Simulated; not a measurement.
# Ionising silver step by step, Ag to Ag²³⁺

How much does each further electron of silver cost? Each ion is computed in its NIST ground configuration. Each value is a difference of total energies (Δ-SCF).

The numbers are computed with a radial shooting solver on a logarithmic mesh, Libxc functionals (non-relativistic Kohn-Sham, TPSS, spin-polarised, spherical densities, point nucleus; open shells are filled with parallel spins first), except any that are marked as measured or tabulated.

## 1. The atom as given

* element: silver (Z = 47)
* charges: 0 to 23
* first configuration: [Kr] 4d10 5s1
* last configuration: [Ar] 3d6

The outer shells:

Ag
```
[Kr] core
4d [↑↓][↑↓][↑↓][↑↓][↑↓]
5s [↑ ]
```

Ag²³⁺
```
[Ar] core
3d [↑↓][↑ ][↑ ][↑ ][↑ ]
```

## 2. Ag, [Kr] 4d10 5s1

Input:

```text
Z 47
configuration [Kr] 4d10 5s1
relativity non-relativistic
functional tpss,tpss
spin polarised
nucleus point
```

## 3. Ag⁺, [Kr] 4d10

Input:

```text
Z 47
configuration [Kr] 4d10 5s0 5p0
relativity non-relativistic
functional tpss,tpss
spin polarised
nucleus point
```

## 4. Ag²⁺, [Kr] 4d9

Input:

```text
Z 47
configuration [Kr] 4d9 5s0 5p0
relativity non-relativistic
functional tpss,tpss
spin polarised
nucleus point
```

## 5. Ag³⁺, [Kr] 4d8

Input:

```text
Z 47
configuration [Kr] 4d8
relativity non-relativistic
functional tpss,tpss
spin polarised
nucleus point
```

## 6. Ag⁴⁺, [Kr] 4d7

Input:

```text
Z 47
configuration [Kr] 4d7 5s0 5p0
relativity non-relativistic
functional tpss,tpss
spin polarised
nucleus point
```

## 7. Ag⁵⁺, [Kr] 4d6

Input:

```text
Z 47
configuration [Kr] 4d6 5s0 5p0
relativity non-relativistic
functional tpss,tpss
spin polarised
nucleus point
```

## 8. Ag⁶⁺, [Kr] 4d5

Input:

```text
Z 47
configuration [Kr] 4d5 5s0 5p0
relativity non-relativistic
functional tpss,tpss
spin polarised
nucleus point
```

## 9. Ag⁷⁺, [Kr] 4d4

Input:

```text
Z 47
configuration [Kr] 4d4 5s0 5p0
relativity non-relativistic
functional tpss,tpss
spin polarised
nucleus point
```

## 10. Ag⁸⁺, [Kr] 4d3

Input:

```text
Z 47
configuration [Kr] 4d3 5s0 5p0
relativity non-relativistic
functional tpss,tpss
spin polarised
nucleus point
```

## 11. Ag⁹⁺, [Kr] 4d2

Input:

```text
Z 47
configuration [Kr] 4d2
relativity non-relativistic
functional tpss,tpss
spin polarised
nucleus point
```

## 12. Ag¹⁰⁺, [Kr] 4d1

Input:

```text
Z 47
configuration [Kr] 4d1 5s0 5p0
relativity non-relativistic
functional tpss,tpss
spin polarised
nucleus point
```

## 13. Ag¹¹⁺, [Kr]

Input:

```text
Z 47
configuration [Kr]
relativity non-relativistic
functional tpss,tpss
spin polarised
nucleus point
```

## 14. Ag¹²⁺, [Ar] 3d10 4s2 4p5

Input:

```text
Z 47
configuration [Ar] 3d10 4s2 4p5 5s0 4d0
relativity non-relativistic
functional tpss,tpss
spin polarised
nucleus point
```

## 15. Ag¹³⁺, [Ar] 3d10 4s2 4p4

Input:

```text
Z 47
configuration [Ar] 3d10 4s2 4p4
relativity non-relativistic
functional tpss,tpss
spin polarised
nucleus point
```

## 16. Ag¹⁴⁺, [Ar] 3d10 4s2 4p3

Input:

```text
Z 47
configuration [Ar] 3d10 4s2 4p3
relativity non-relativistic
functional tpss,tpss
spin polarised
nucleus point
```

## 17. Ag¹⁵⁺, [Ar] 3d10 4s2 4p2

Input:

```text
Z 47
configuration [Ar] 3d10 4s2 4p2
relativity non-relativistic
functional tpss,tpss
spin polarised
nucleus point
```

## 18. Ag¹⁶⁺, [Ar] 3d10 4s2 4p1

Input:

```text
Z 47
configuration [Ar] 3d10 4s2 4p1 5s0 4d0
relativity non-relativistic
functional tpss,tpss
spin polarised
nucleus point
```

## 19. Ag¹⁷⁺, [Ar] 3d10 4s2

Input:

```text
Z 47
configuration [Ar] 3d10 4s2 4p0 5s0
relativity non-relativistic
functional tpss,tpss
spin polarised
nucleus point
```

## 20. Ag¹⁸⁺, [Ar] 3d10 4s1

Input:

```text
Z 47
configuration [Ar] 3d10 4s1
relativity non-relativistic
functional tpss,tpss
spin polarised
nucleus point
```

## 21. Ag¹⁹⁺, [Ar] 3d10

Input:

```text
Z 47
configuration [Ar] 3d10
relativity non-relativistic
functional tpss,tpss
spin polarised
nucleus point
```

## 22. Ag²⁰⁺, [Ar] 3d9

Input:

```text
Z 47
configuration [Ar] 3d9 4s0 4p0
relativity non-relativistic
functional tpss,tpss
spin polarised
nucleus point
```

## 23. Ag²¹⁺, [Ar] 3d8

Input:

```text
Z 47
configuration [Ar] 3d8 4s0 4p0
relativity non-relativistic
functional tpss,tpss
spin polarised
nucleus point
```

## 24. Ag²²⁺, [Ar] 3d7

Input:

```text
Z 47
configuration [Ar] 3d7
relativity non-relativistic
functional tpss,tpss
spin polarised
nucleus point
```

## 25. Ag²³⁺, [Ar] 3d6

Input:

```text
Z 47
configuration [Ar] 3d6 4s0 4p0
relativity non-relativistic
functional tpss,tpss
spin polarised
nucleus point
```

What does the calculation give? Wanted: for each run, species; configuration; Δ-SCF; −ε(HOMO); NIST; error.

As calculated:

| species | configuration | Δ-SCF (eV) | −ε(HOMO) (eV) | NIST (eV) | error (%) |
| --- | --- | --- | --- | --- | --- |
| Ag | [Kr] 4d10 5s1 | 7.108 | 4.199 | 7.576 (exp.) | -6.2 |
| Ag⁺ | [Kr] 4d10 | 22.139 | 15.768 | 21.484 (exp.) | +3.0 |
| Ag²⁺ | [Kr] 4d9 | 35.927 | 28.789 | 34.8 (semi-emp.) | +3.2 |
| Ag³⁺ | [Kr] 4d8 | 51.026 | 43.281 | 49 (theory) | +4.1 |
| Ag⁴⁺ | [Kr] 4d7 | 67.194 | 58.947 | 65 (theory) | +3.4 |
| Ag⁵⁺ | [Kr] 4d6 | 84.263 | 75.590 | 82 (theory) | +2.8 |
| Ag⁶⁺ | [Kr] 4d5 | 108.00 | 98.516 | 106 (theory) | +1.9 |
| Ag⁷⁺ | [Kr] 4d4 | 127.48 | 117.61 | 125 (theory) | +2.0 |
| Ag⁸⁺ | [Kr] 4d3 | 147.68 | 137.46 | 145 (theory) | +1.8 |
| Ag⁹⁺ | [Kr] 4d2 | 168.54 | 158.00 | 167 (theory) | +0.9 |
| Ag¹⁰⁺ | [Kr] 4d1 | 189.98 | 179.16 | 188 (theory) | +1.1 |
| Ag¹¹⁺ | [Kr] | 271.44 | 259.65 | 271.5 (semi-emp.) | -0.0 |
| Ag¹²⁺ | [Ar] 3d10 4s2 4p5 | 295.10 | 283.26 | 294 (theory) | +0.4 |
| Ag¹³⁺ | [Ar] 3d10 4s2 4p4 | 318.59 | 306.92 | 321 (theory) | -0.8 |
| Ag¹⁴⁺ | [Ar] 3d10 4s2 4p3 | 350.73 | 338.15 | 347 (theory) | +1.1 |
| Ag¹⁵⁺ | [Ar] 3d10 4s2 4p2 | 375.92 | 363.33 | 381 (theory) | -1.3 |
| Ag¹⁶⁺ | [Ar] 3d10 4s2 4p1 | 400.84 | 388.48 | 408.4 (semi-emp.) | -1.9 |
| Ag¹⁷⁺ | [Ar] 3d10 4s2 | 461.73 | 449.47 | 469 (theory) | -1.6 |
| Ag¹⁸⁺ | [Ar] 3d10 4s1 | 491.00 | 478.52 | 500.9 (semi-emp.) | -2.0 |
| Ag¹⁹⁺ | [Ar] 3d10 | 890.25 | 859.07 | 885 (theory) | +0.6 |
| Ag²⁰⁺ | [Ar] 3d9 | 953.52 | 921.66 | 946 (theory) | +0.8 |
| Ag²¹⁺ | [Ar] 3d8 | 1018.1 | 985.59 | 1013 (theory) | +0.5 |
| Ag²²⁺ | [Ar] 3d7 | 1083.8 | 1050.8 | 1082 (theory) | +0.2 |

Reference values: NIST Atomic Spectra Database (exp. measured, semi-emp. semi-empirical, theory a theoretical value adopted there). The steepest step, after dividing by the final charge, comes at Ag¹⁹⁺ in [Ar] 3d10, where the value goes from 491.00 to 890.25 eV. There the highest level belongs to another shell. The Δ-SCF values miss the measured or semi-empirical entries by -0.6 % in the signed mean; the largest miss is -6.2 % (Ag). Minus the highest eigenvalue gives 59 to 97 % of the Δ-SCF value along the ladder. Relativity is left out here, which matters for elements this heavy. Open shells are spherical and high-spin; term and fine-structure splittings are not resolved.

**Sources of the measured values.**

From NIST Atomic Spectra Database: ionisation energy of Ag 7.57623 eV; ionisation energy of Ag⁺ 21.4844 eV.

Cost: 24 timed runs behind this took 0.12 to 0.21 s of wall time each (median 0.18 s), on one thread (processor not recorded).
